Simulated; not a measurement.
# CH4FInSe: trial inputs and their diagnosis

3 inputs were typed for CH4FInSe. Each is run as it stands; the log then has to tell whether the result can be used.

Method: the settings change from run to run; program: unnamed code, Gaussian basis.

## 1. The relaxed structure

An earlier PBE0-D4 in a triple-zeta def2 set relaxation fixed the geometry. In takes a core potential in def2 sets; no spin-orbit term is included.

8 atoms, charge 0, spin multiplicity 1.

Atoms are counted from 1 here; the program's logs count them from 0.

Bond lengths: C1–Se2 1.967 Å, C1–H5 1.088 Å, C1–H6 1.088 Å, C1–H7 1.088 Å, Se2–In3 2.466 Å, In3–F4 1.967 Å, In3–H8 1.697 Å. Angles: Se2–C1–H5 107.7°, Se2–C1–H6 107.7°, Se2–C1–H7 110.3°, H5–C1–H6 110.3°, H5–C1–H7 110.3°, H6–C1–H7 110.3°, C1–Se2–In3 97.6°, Se2–In3–F4 106.5°, Se2–In3–H8 138.0°, F4–In3–H8 115.5°.

## 2. Input 1

Input file in.yaml:

```yaml
crystal:
  periodic: [false, false, false]
  atoms:
    - {symbol: C, position_ang: [-0.524820, 1.295277, -0.453094]}
    - {symbol: Se, position_ang: [-0.556288, 0.528608, 1.358248]}
    - {symbol: In, position_ang: [0.584360, -1.594339, 0.834880]}
    - {symbol: F, position_ang: [0.990316, -1.550169, -1.088767]}
    - {symbol: H, position_ang: [-1.554303, 1.471244, -0.756465]}
    - {symbol: H, position_ang: [0.021044, 2.234749, -0.405892]}
    - {symbol: H, position_ang: [-0.039000, 0.609991, -1.143873]}
    - {symbol: H, position_ang: [1.078711, -2.995361, 1.654953]}
basis:
  gaussian: {orbitals: def2-TZVP, fitting: {mean_field: cc-pVTZ-jkfit}}
total_charge: 1
magnetization: {spin_polarized: true, initial_magnetization: 1}
hamiltonian: {xc: {name: TPSS}}
```

Started as:

```sh
dft run in.yaml --threads 4 --pin off --events-out ev --progress --plain --max-ram 10444MiB
```

What it wrote:

```text
Error: YAML parse error: error: line 16 column 19: hamiltonian.xc: no functional is named "TPSS"; the names, which are not case-sensitive, are SVWN5, SPW92, PBE, PBE0, PBEsol, revPBE, revPBE0, RPBE, rPW86-PBE, HSE06, wPBEh, LC-wPBE, HISS, HF, BLYP, B3LYP, B3LYP5, BHLYP, CAM-B3LYP, r2SCAN, r2SCANh, r2SCAN0, r2SCAN50, B97, wB97, wB97X, wB97X-V, B97M-V, wB97M-V, B2PLYP, B2GP-PLYP, PBE0-DH, PBE-QIDH
  --> <input>:16:19
   |
14 | total_charge: 1
15 | magnetization: {spin_polarized: true, initial_magnetization: 1}
16 | hamiltonian: {xc: {name: TPSS}}
   |                   ^ hamiltonian.xc: no functional is named "TPSS"; the names, which are not case-sensitive, are SVWN5, SPW92, PBE, PBE0, PBEsol, revPBE, revPBE0, RPBE, rPW86-PBE, HSE06, wPBEh, LC-wPBE, HISS, HF, BLYP, B3LYP, B3LYP5, BHLYP, CAM-B3LYP, r2SCAN, r2SCANh, r2SCAN0, r2SCAN50, B97, wB97, wB97X, wB97X-V, B97M-V, wB97M-V, B2PLYP, B2GP-PLYP, PBE0-DH, PBE-QIDH
```

Wall time 0.05 s (4 threads of Arm Neoverse V1, shared host).

Diagnosis: The program refused the input. The method's name isn't one that the program takes here. It also asks for charge 1 and multiplicity 2, another species or state than the molecule above. To mend it, name a functional that the program knows, and set charge and spin to those of the species named.

## 3. Input 2

Input file in.yaml:

```yaml
crystal:
  periodic: [false, false, false]
  atoms:
    - {symbol: C, position_ang: [-0.524820, 1.295277, -0.453094]}
    - {symbol: Se, position_ang: [-0.556288, 0.528608, 1.358248]}
    - {symbol: In, position_ang: [0.584360, -1.594339, 0.834880]}
    - {symbol: F, position_ang: [0.990316, -1.550169, -1.088767]}
    - {symbol: H, position_ang: [-1.554303, 1.471244, -0.756465]}
    - {symbol: H, position_ang: [0.021044, 2.234749, -0.405892]}
    - {symbol: H, position_ang: [-0.039000, 0.609991, -1.143873]}
    - {symbol: H, position_ang: [1.078711, -2.995361, 1.654953]}
basis:
  gaussian: {orbitals: def2-TZVPPP}
total_charge: -1
magnetization: {spin_polarized: true, initial_magnetization: 1}
hamiltonian: {xc: {name: B2GP-PLYP}}
output: {forces: true}
```

Launched as before.

What it wrote:

```text
Error: <dir> can't be read: No such file or directory (os error 2)
```

It took 0.05 s on 4 threads of Arm Neoverse V1, shared host.

Diagnosis: Nothing was computed: the input was turned down at the start. The line that matters: «<dir> can't be read: No such file or directory (os error 2)» The program finds no basis under the name given. What to do: name a listed orbital basis. The input also asks for charge -1 and multiplicity 2, not those of the species named; set them back first.

## 4. Input 3

Input file in.yaml:

```yaml
crystal:
  periodic: [false, false, false]
  atoms:
    - {symbol: C, position_ang: [-0.524820, 1.295277, -0.453094]}
    - {symbol: Se, position_ang: [-0.556288, 0.528608, 1.358248]}
    - {symbol: In, position_ang: [0.584360, -1.594339, 0.834880]}
    - {symbol: F, position_ang: [0.990316, -1.550169, -1.088767]}
    - {symbol: H, position_ang: [-1.554303, 1.471244, -0.756465]}
    - {symbol: H, position_ang: [0.021044, 2.234749, -0.405892]}
    - {symbol: H, position_ang: [-0.039000, 0.609991, -1.143873]}
    - {symbol: H, position_ang: [1.078711, -2.995361, 1.654953]}
basis:
  gaussian: {orbitals: cc-pVTZ-rifit}
hamiltonian: {xc: {name: B97M-V}}
scf: {lower_state_search: light}
output: {forces: true}
```

The command is unchanged.

What it wrote:

```text
Functional definition: B97M-V
  name "B97M-V"
  cite "Mardirossian & Head-Gordon, J. Chem. Phys. 142, 074111 (2015) doi:10.1063/1.4907719"
  cite "Becke, J. Chem. Phys. 107, 8554 (1997) doi:10.1063/1.475007"
  cite "Vydrov & Van Voorhis, J. Chem. Phys. 133, 244103 (2010) doi:10.1063/1.3521275"
  # Of w^i u^j: cxij and so on, Table III.
  parameter cx00 = 1.000
  parameter cx01 = 1.308
  parameter cx02 = 1.901
  parameter cx10 = 0.416
  parameter cx11 = 3.070
  parameter css00 = 1.000
  parameter css02 = -1.855
  parameter css10 = -5.668
  parameter css32 = -20.497
  parameter css42 = -20.364
  parameter cos00 = 1.000
  parameter cos01 = 1.573
  parameter cos03 = -6.298
  parameter cos10 = 2.535
  parameter cos32 = -6.427
  parameter b = 6.0
  parameter c = 0.01
  gx(w, u) = cx00 + cx01*u + cx02*u^2 + (cx10 + cx11*u)*w
  gss(w, u) = css00 + css02*u^2 + css10*w + (css32*w^3 + css42*w^4)*u^2
  gos(w, u) = cos00 + cos01*u + cos03*u^3 + cos10*w + cos32*w^3*u^2
  exchange = spin_sum(e_x_unif_s*gx(b97_w, b97_u_x))
  correlation = spin_sum(e_c_pw_mod_same_spin*gss(b97_w, b97_u_same))
      + integral(e_c_pw_mod_opposite_spin*gos(b97_w_opposite, b97_u_opposite)) + vv10(b, c)
Error: <dir> the basis set cc-pVTZ-RIFIT has no functions for In
```

Run time: 0.1 s. Hardware: 4 threads of Arm Neoverse V1, shared host.

What is wrong: Refused before any calculation. The basis set is misnamed or doesn't suit the job. To mend it, name an orbital basis set that the library holds for every element here.

## 5. How the tries ended

```tsv
input	level	ended	cause	time
1	TPSS/def2-TZVP	refused	the method's name isn't one that the program takes here	0.05 s
2	B2GP-PLYP/def2-TZVPPP	refused	the program finds no basis under the name given	0.05 s
3	B97M-V/cc-pVTZ-rifit	refused	the basis set is misnamed or doesn't suit the job	0.1 s
```

3 refused. A refusal costs next to no computing time.
